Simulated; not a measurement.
**HgBr: ab initio molecular dynamics**

The task, for HgBr: run short molecular dynamics at set temperatures.

Program: an electronic-structure code. Level of theory: DFT PBE+D3(BJ), scalar-relativistic, plane waves, PAW. These are calculated values, not measurements.

### 1 The starting structure

Symmetry: I4/mmm, No. 139, tetragonal system. Conventional cell: a = 4.660 Å, b = 4.660 Å, c = 11.120 Å, α = 90.00°, β = 90.00°, γ = 90.00°. Hg (site symmetry 4mm) has 1 Hg at 2.40 Å and 1 Br at 2.78 Å as nearest neighbours. Br (site symmetry 4mm) is surrounded by 1 Hg at 2.78 Å.

As a file:

```
CELL_PARAMETERS angstrom
-2.33000 2.33000 5.56000
2.33000 -2.33000 5.56000
2.33000 2.33000 -5.56000
ATOMIC_POSITIONS crystal
Hg 0.10800 0.10800 0.00000
Hg 0.89200 0.89200 0.00000
Br 0.35800 0.35800 0.00000
Br 0.64200 0.64200 0.00000
```

Source of the structure: the Crystallography Open Database.

### 2 Probe: one point at the start

Input file input.yaml:

```yaml
crystal:
  lattice:
    - [-2.33, 2.33, 5.56]
    - [2.33, -2.33, 5.56]
    - [2.33, 2.33, -5.56]
  atoms:
    - { symbol: Hg, position: [0.108, 0.108, 0.0] }
    - { symbol: Hg, position: [0.892, 0.892, 0.0] }
    - { symbol: Br, position: [0.358, 0.358, 0.0] }
    - { symbol: Br, position: [0.642, 0.642, 0.0] }
basis:
  ecutwfc: 420
kpoints:
  mp_grid: { grid: [6, 6, 6] }
hamiltonian:
  xc: pbe
  dispersion: d3bj
scf:
  occupations: { method: gaussian, width: 0.1 }
output:
  forces: true
  stress: true
  eigenvalues: true
```

Launch:

```sh
$ dft run input.yaml --threads 4 --pin off --max-ram 5120MiB --backend cpu --events-out ev --progress --plain --runs-dir out
```

What it wrote, shortened:

```text
Warning: RAYON_NUM_THREADS=4 ignored (pool sized by the plan → 4); use --threads N
[...]
Pseudopotentials: kind: paw
Pseudopotential: Hg, paw, valence charge 20, recommended cutoff 420 eV (normal), Hg.paw
Pseudopotential: Br, paw, valence charge 7, recommended cutoff 420 eV (normal), Br.paw
Functional definition: PBE
[...]
Crystal: 4 atoms, lattice volume = 120.739 Å³
Basis set: ecut = 420 eV, 2339 PW (Γ), exchange–correlation on 90×90×90 points (8 copies of the dense FFT grid, shifted against one another)
Bands: 33, of which v1, the nominal top of the filled ones, is band 27 counted from 1 (26 counted from 0)
Symmetry: 16 space group operations
Space group: I4/mmm (ITA 139), of the structure as read, at distance tolerance 4.9e-5 Å
k-points: 30 of 216
[...]
SCF iter   1: F=—  HF=-33195.636138 eV  |F-HF|=—  |Δ(HF+E_count)|=         —  Δρ=1.26e-3  dr2=1.25e-3  ethr=1.77e-3  ⟨swp⟩=7.0  Hψ=4555  notcnv=0  defer=2
[...]
SCF iter   6: F=-33195.636479 eV  HF=-33195.636479 eV  |F-HF|=1.68e-8  |Δ(HF+E_count)|=   1.12e-7  Δρ=4.64e-6  dr2=4.30e-8  ethr=1.85e-10  ⟨swp⟩=7.9  Hψ=4416  notcnv=0
[...]
SCF converged after 6 iterations
Free energy (F): -33195.636479 eV
[...]
E sigma→0 (E₀):  -33195.636479 eV
Fermi energy:    6.776217 eV
[...]
--- Forces (eV/Å), atoms counted from 1 ---
  atom   1  Hg     0.00000000     0.00000000     3.58771046
  atom   2  Hg     0.00000000     0.00000000    -3.58771046
  atom   3  Br     0.00000000    -0.00000000    -1.04547316
  atom   4  Br     0.00000000    -0.00000000     1.04547316
[...]
--- Stress (GPa, compression-positive) ---
       -0.766864       0.000000       0.000000
        0.000000      -0.766864      -0.000000
        0.000000      -0.000000       5.413511
  P = ⅓ Tr σ = 1.2933 GPa (12.933 kbar)
--- Band table (eV; the first three rows and the last of 30) ---
[...]
```

Wall time 0.86 s (4 threads of Intel Xeon 6975P-C (Granite Rapids), shared host); peak memory 0.55 GiB.

The cell is taken as given, not relaxed at this level.

### 3 The perfect supercell on the trajectory's mesh

Input file input.yaml:

```yaml
crystal:
  lattice:
    - [4.66, -4.66, 0.0]
    - [-4.66, -4.66, 0.0]
    - [0.0, 0.0, -11.12]
  atoms:
    - { symbol: Hg, position: [0.0, 0.5, 0.392] }
    - { symbol: Hg, position: [0.5, 0.5, 0.892] }
    - { symbol: Hg, position: [0.5, 0.0, 0.392] }
    - { symbol: Hg, position: [0.0, 0.0, 0.892] }
    - { symbol: Hg, position: [0.0, 0.5, 0.608] }
    - { symbol: Hg, position: [0.5, 0.5, 0.108] }
    - { symbol: Hg, position: [0.5, 0.0, 0.608] }
    - { symbol: Hg, position: [0.0, 0.0, 0.108] }
    - { symbol: Br, position: [0.0, 0.5, 0.142] }
    - { symbol: Br, position: [0.5, 0.5, 0.642] }
    - { symbol: Br, position: [0.5, 0.0, 0.142] }
    - { symbol: Br, position: [0.0, 0.0, 0.642] }
    - { symbol: Br, position: [0.0, 0.5, 0.858] }
    - { symbol: Br, position: [0.5, 0.5, 0.358] }
    - { symbol: Br, position: [0.5, 0.0, 0.858] }
    - { symbol: Br, position: [0.0, 0.0, 0.358] }
  symmetry: { detect: false }
basis:
  ecutwfc: 420
kpoints:
  mp_grid: { grid: [2, 2, 1], shift: [0.5, 0.5, 0.0] }
hamiltonian:
  xc: pbe
  dispersion: d3bj
scf:
  occupations: { method: gaussian, width: 0.1 }
output:
  forces: true
  stress: true
  eigenvalues: true
```

Launch:

```sh
$ dft run input.yaml --threads 4 --pin off --max-ram 5120MiB --backend cpu --events-out ev --progress --plain --runs-dir out
```

What it wrote, shortened:

```text
Warning: RAYON_NUM_THREADS=4 ignored (pool sized by the plan → 4); use --threads N
[...]
[... 4 set-up lines as earlier in the session ...]
[...]
Crystal: 16 atoms, lattice volume = 482.955 Å³
Basis set: ecut = 420 eV, 9405 PW (Γ), exchange–correlation on 90×90×150 points (8 copies of the dense FFT grid, shifted against one another)
Bands: 130, of which v1, the nominal top of the filled ones, is band 108 counted from 1 (107 counted from 0)
Symmetry: 1 space group operations
k-points: 2 of 4 (time reversal used)
[...]
SCF iter   1: F=—  HF=-132784.183043 eV  |F-HF|=—  |Δ(HF+E_count)|=         —  Δρ=2.92e-3  dr2=4.55e-2  ethr=1.77e-3  ⟨swp⟩=8.0  Hψ=1112  notcnv=0  defer=2
[...]
SCF iter   7: F=-132784.172707 eV  HF=-132784.172707 eV  |F-HF|=7.36e-8  |Δ(HF+E_count)|=   4.79e-7  Δρ=3.12e-6  dr2=5.52e-8  ethr=4.63e-11  ⟨swp⟩=10.0  Hψ=1170  notcnv=0
[...]
SCF converged after 7 iterations
Free energy (F): -132784.172707 eV
[...]
E sigma→0 (E₀):  -132784.172707 eV
Fermi energy:    7.137823 eV
[...]
--- Forces (eV/Å), atoms counted from 1 ---
  atom   1  Hg     0.00000014    -0.00000022     3.70609685
  atom   2  Hg     0.00000034    -0.00000012     3.70609958
  atom   3  Hg    -0.00000011     0.00000004     3.70609777
  atom   4  Hg     0.00000010     0.00000029     3.70610119
  atom   5  Hg     0.00000004    -0.00000012    -3.70609583
  atom   6  Hg     0.00000023    -0.00000002    -3.70609695
  atom   7  Hg    -0.00000018     0.00000009    -3.70609721
  atom   8  Hg     0.00000026     0.00000050    -3.70610013
[...]
--- Stress (GPa, compression-positive) ---
       -0.421648       0.000000      -0.000000
        0.000000      -0.421648       0.000000
       -0.000000       0.000000       2.578449
  P = ⅓ Tr σ = 0.5784 GPa (5.784 kbar)
--- Band table (eV) ---
[...]
```

Wall time 1.8 s (4 threads of Intel Xeon 6975P-C (Granite Rapids), shared host); peak memory 0.93 GiB.

### 4 Molecular dynamics, 1800 K

69 steps of 3 fs with a Langevin thermostat, velocities drawn for 1800 K, at 1.06 times the reference volume.

Edit input.yaml of step 3 so:

```diff
@@ -2,5 +2,5 @@
   lattice:
-    - [4.66, -4.66, 0.0]
-    - [-4.66, -4.66, 0.0]
-    - [0.0, 0.0, -11.12]
+    - [4.7513957525, -4.7513957525, 0.0]
+    - [-4.7513957525, -4.7513957525, 0.0]
+    - [0.0, 0.0, -11.3380945853]
   atoms:
@@ -22,3 +22,2 @@
     - { symbol: Br, position: [0.0, 0.0, 0.358] }
-  symmetry: { detect: false }
 basis:
@@ -31,3 +30,5 @@
 scf:
-  occupations: { method: gaussian, width: 0.1 }
+  occupations: { method: fermi_dirac, width: 0.1551 }
+  lower_state_search: "off"
+  convergence: { dr2_threshold: 1.0e-07 }
 output:
@@ -35,2 +36,9 @@
   stress: true
-  eigenvalues: true
+md:
+  timestep: 3.0
+  n_steps: 69
+  ensemble: nvt_langevin
+  temperature: 1800.0
+  initial_velocities: maxwell_boltzmann
+  seed: 45151
+  friction: 0.005
```

Launch:

```sh
$ dft run input.yaml --threads 4 --pin off --max-ram 5120MiB --backend cpu --events-out ev --progress --plain --runs-dir out
```

What it wrote, shortened:

```text
Warning: md: disabling space-group detection — thermal motion breaks the input geometry's symmetry, so no spatial operation reduces the k-mesh or symmetrises the density; time reversal is kept, so that k and −k are solved as one point where they differ and the mesh holds both, and exact [...]
Warning: output.stress: scf.convergence.dr2_threshold = 1e-7 eV (the SCF's general default) is looser than the 1.6e-9 eV advised for a printed stress (1e-10 eV for each atom of the cell: 16). What an SCF threshold leaves in a stress goes as its square root, and in the free energy as the [...]
Warning: RAYON_NUM_THREADS=4 ignored (pool sized by the plan → 4); use --threads N
band count auto-derived: 134 (N_el = 216.0; filled up to band 108; 130 by the electrons, moments and atoms)
[...]
[... 4 set-up lines as earlier in the session ...]
[...]
Crystal: 16 atoms, lattice volume = 511.932 Å³
Basis set: ecut = 420 eV, 9981 PW (Γ), exchange–correlation on 90×90×160 points (8 copies of the dense FFT grid, shifted against one another)
Bands: 134, of which v1, the nominal top of the filled ones, is band 108 counted from 1 (107 counted from 0)
[... 1 set-up line as earlier in the session ...]
k-points: 2 of 4 (time reversal used)
[...]
SCF iter   1: F=—  HF=-132784.093443 eV  |F-HF|=—  |Δ(HF+E_count)|=         —  Δρ=2.77e-3  dr2=4.09e-2  ethr=1.77e-3  ⟨swp⟩=6.0  Hψ=1096  notcnv=0  defer=2
[...]
md step     0: t =     0.00 fs  T =  1687.5 K  F+E_penalty+E_count = -132784.08487845 eV  E_kin = 3.490020 eV  P_inst = -0.6936 GPa  (7 SCF iters)
[...]
md step     3: t =     9.00 fs  T =  1579.0 K  F+E_penalty+E_count = -132784.25774920 eV  E_kin = 3.265615 eV  P_inst = -0.9715 GPa  (6 SCF iters)
[...]
md step     6: t =    18.00 fs  T =  1568.7 K  F+E_penalty+E_count = -132784.55165051 eV  E_kin = 3.244240 eV  P_inst = -1.3156 GPa  (4 SCF iters)
[...]
md step     9: t =    27.00 fs  T =  1844.7 K  F+E_penalty+E_count = -132784.77077934 eV  E_kin = 3.815042 eV  P_inst = -1.4679 GPa  (5 SCF iters)
[...]
md step    11: t =    33.00 fs  T =  1861.1 K  F+E_penalty+E_count = -132784.82226683 eV  E_kin = 3.849082 eV  P_inst = -1.5538 GPa  (4 SCF iters)
md step    12: t =    36.00 fs  T =  1917.1 K  F+E_penalty+E_count = -132784.80764473 eV  E_kin = 3.964916 eV  P_inst = -1.5369 GPa  (4 SCF iters)
```

### 5 The output, continued: dynamics (nvt_langevin) at 1800 K, volume x 1.06

Output, continued, shortened:

```text
md step    13: t =    39.00 fs  T =  1980.4 K  F+E_penalty+E_count = -132784.76748658 eV  E_kin = 4.095715 eV  P_inst = -1.4842 GPa  (4 SCF iters)
[...]
md step    27: t =    81.00 fs  T =  1191.8 K  F+E_penalty+E_count = -132782.44226538 eV  E_kin = 2.464925 eV  P_inst = 0.3791 GPa  (4 SCF iters)
[...]
md step    41: t =   123.00 fs  T =  1196.8 K  F+E_penalty+E_count = -132782.52422250 eV  E_kin = 2.475211 eV  P_inst = -0.0697 GPa  (4 SCF iters)
[...]
md step    55: t =   165.00 fs  T =  1490.6 K  F+E_penalty+E_count = -132782.40846620 eV  E_kin = 3.082826 eV  P_inst = 0.2707 GPa  (4 SCF iters)
[...]
md step    68: t =   204.00 fs  T =  1744.5 K  F+E_penalty+E_count = -132782.00483852 eV  E_kin = 3.607823 eV  P_inst = 0.5399 GPa  (4 SCF iters)
[...]
md step    69: t =   207.00 fs  T =  1702.3 K  F+E_penalty+E_count = -132782.03253465 eV  E_kin = 3.520716 eV  P_inst = 0.4655 GPa  (7 SCF iters)
SCF converged after 7 iterations
Free energy (F): -132782.032535 eV
[...]
E sigma→0 (E₀):  -132782.024835 eV
Entropy (-TS):   -0.015400 eV (-0.962 meV/atom)
Fermi energy:    6.199214 eV
[...]
--- Forces (eV/Å), atoms counted from 1 ---
  atom   1  Hg    -0.15470097    -0.23938631     1.90476189
  atom   2  Hg     0.34395281     0.57371367     2.93951334
  atom   3  Hg    -0.14417375     0.26932341     0.65292362
  atom   4  Hg     0.25431373    -0.08784384     2.13175440
  atom   5  Hg    -0.07787557    -0.11277386    -1.82598247
  atom   6  Hg    -0.11202053    -1.04576064    -3.74891695
  atom   7  Hg     0.39285462     0.31022824    -0.50357511
  atom   8  Hg    -0.66528282     0.16520455    -2.23161615
[...]
--- Stress (GPa, compression-positive) ---
       -0.180467       0.422159       1.071057
        0.422159      -0.307124       0.639754
        1.071057       0.639754      -0.319593
  P = ⅓ Tr σ = -0.2691 GPa (-2.691 kbar)
--- MD trajectory: 69 steps, t = 0.0 → 207.0 fs ---
  final state: T = 1702.3 K   F+E_penalty+E_count = -132782.03253465 eV   E_kin = 3.520716 eV
```

Run time: 1.7 min. Hardware: 4 threads of Intel Xeon 6975P-C (Granite Rapids), shared host; peak memory 1.1 GiB.

### 6 Traces and frames

Every 3 steps (energy changes from step 0; pressure with its kinetic part):

```csv
time (fs),T (K),potential (meV/atom),pressure (GPa)
0.0,1688,0.0,-0.7
9.0,1579,-10.8,-1.0
18.0,1569,-29.2,-1.3
27.0,1845,-42.9,-1.5
36.0,1917,-45.2,-1.5
45.0,2110,-32.7,-1.3
54.0,2028,-5.8,-0.9
63.0,1661,33.4,-0.4
72.0,1327,73.1,0.0
81.0,1192,102.7,0.4
90.0,1121,114.7,0.4
99.0,1062,113.7,0.3
108.0,988,107.3,0.1
117.0,1109,100.5,0.0
126.0,1115,96.8,-0.1
135.0,1407,97.4,0.0
144.0,1528,102.2,0.1
153.0,1500,104.3,0.2
162.0,1537,103.6,0.3
171.0,1412,108.9,0.3
180.0,1455,120.8,0.5
189.0,1430,130.6,0.5
198.0,1510,131.9,0.5
207.0,1702,128.3,0.5
```

Positions and forces at chosen times:

```xyz
16
Lattice="4.751 -4.751 0.000 -4.751 -4.751 0.000 0.000 0.000 -11.338" Properties=species:S:1:pos:R:3:forces:R:3 pbc="T T T" time_fs=138.0 T_K=1458
Hg   -2.412   -2.493   -4.288    0.272    0.309   -3.407
Hg    0.157   -4.185   -9.897   -0.191   -0.557   -1.040
Hg    2.606   -2.463   -4.478   -0.432    0.673   -0.726
Hg    0.282   -0.343  -10.038   -0.470    0.414   -0.335
Hg   -2.420   -2.358   -7.271    0.042   -0.213    0.945
Hg   -0.233   -4.698   -1.196    0.716    0.129    0.527
Hg    2.133   -2.443   -7.361    1.028    0.945    0.968
Hg   -0.327    0.301   -1.470   -0.169   -0.695    0.396
Br   -2.583   -3.069   -1.992    0.304    0.056    2.221
Br    0.444   -4.484   -7.349   -1.008   -0.958    0.299
Br    2.649   -1.983   -1.735   -0.495   -0.700   -0.425
Br   -0.170    0.397   -7.269    0.211   -0.977   -0.691
Br   -2.577   -2.733  -10.029    0.220    0.482    0.365
Br    0.568   -5.022   -3.742   -0.459    0.665   -0.259
Br    2.614   -2.493  -10.054   -0.157    0.667    0.559
Br   -0.492    0.010   -4.280    0.588   -0.240    0.602
16
Lattice="4.751 -4.751 0.000 -4.751 -4.751 0.000 0.000 0.000 -11.338" Properties=species:S:1:pos:R:3:forces:R:3 pbc="T T T" time_fs=207.0 T_K=1702
Hg   -2.326   -2.342   -4.544   -0.155   -0.239    1.905
Hg    0.166   -3.863  -10.133    0.344    0.574    2.940
Hg    2.637   -2.429   -4.695   -0.144    0.269    0.653
Hg    0.272   -0.414  -10.210    0.254   -0.088    2.132
Hg   -2.660   -2.335   -7.073   -0.078   -0.113   -1.826
Hg   -0.086   -4.781   -0.994   -0.112   -1.046   -3.749
Hg    2.199   -2.399   -7.284    0.393    0.310   -0.504
Hg   -0.479    0.170   -1.193   -0.665    0.165   -2.232
Br   -2.777   -3.031   -1.715    0.511    0.775   -1.684
Br    0.008   -4.280   -7.522    0.016   -0.193    0.032
Br    2.522   -2.083   -2.011    0.157   -0.308   -0.128
Br   -0.023    0.217   -7.415   -0.026   -0.856   -1.198
Br   -2.643   -2.787  -10.311   -0.024    0.676    1.717
Br    0.261   -4.651   -3.746   -0.083   -0.022   -0.032
Br    2.801   -2.280  -10.140   -0.621    0.167    0.720
Br   -0.420   -0.038   -4.539    0.234   -0.071    1.253
```

Pair distribution functions g(r) over the second half, up to half the cell's height:

```csv
r (Å),Hg-Hg,Br-Hg,Br-Br
2.25,0.0,0.0,0.0
2.35,0.8,0.3,0.0
2.45,0.2,0.3,0.0
2.55,1.1,1.1,0.0
2.65,1.0,1.7,0.0
2.75,0.9,2.1,0.6
2.85,1.1,2.6,0.4
2.95,0.9,2.2,0.3
3.05,0.8,3.1,0.8
3.15,0.0,1.8,0.7
3.25,0.0,1.5,0.7
```

### 7 Results

| quantity | value |
| --- | --- |
| mean temperature, second half (1800 K run) | 1389 K, spread 191 K |
| mean pressure, second half (1800 K run) | 0.2 GPa |
| mean potential energy above the perfect cell (1800 K run) | 116 meV/atom |
| mean square move, first to last frame (1800 K run) | Br 0.28, Hg 0.22 Å² |

What this shows: Over the second half of the 1800 K run the temperature averages 1389 K, with a standard deviation of 191 K. Among the stored frames no atom gets farther than 0.9 Å from its first place (drift of the whole removed), against a shortest distance of 2.45 Å, so within this short run the atoms stay near their sites. Runs this short are not equilibrated, so the means are rough. These runs have no spin-orbit coupling; with Hg it would split and shift bands.
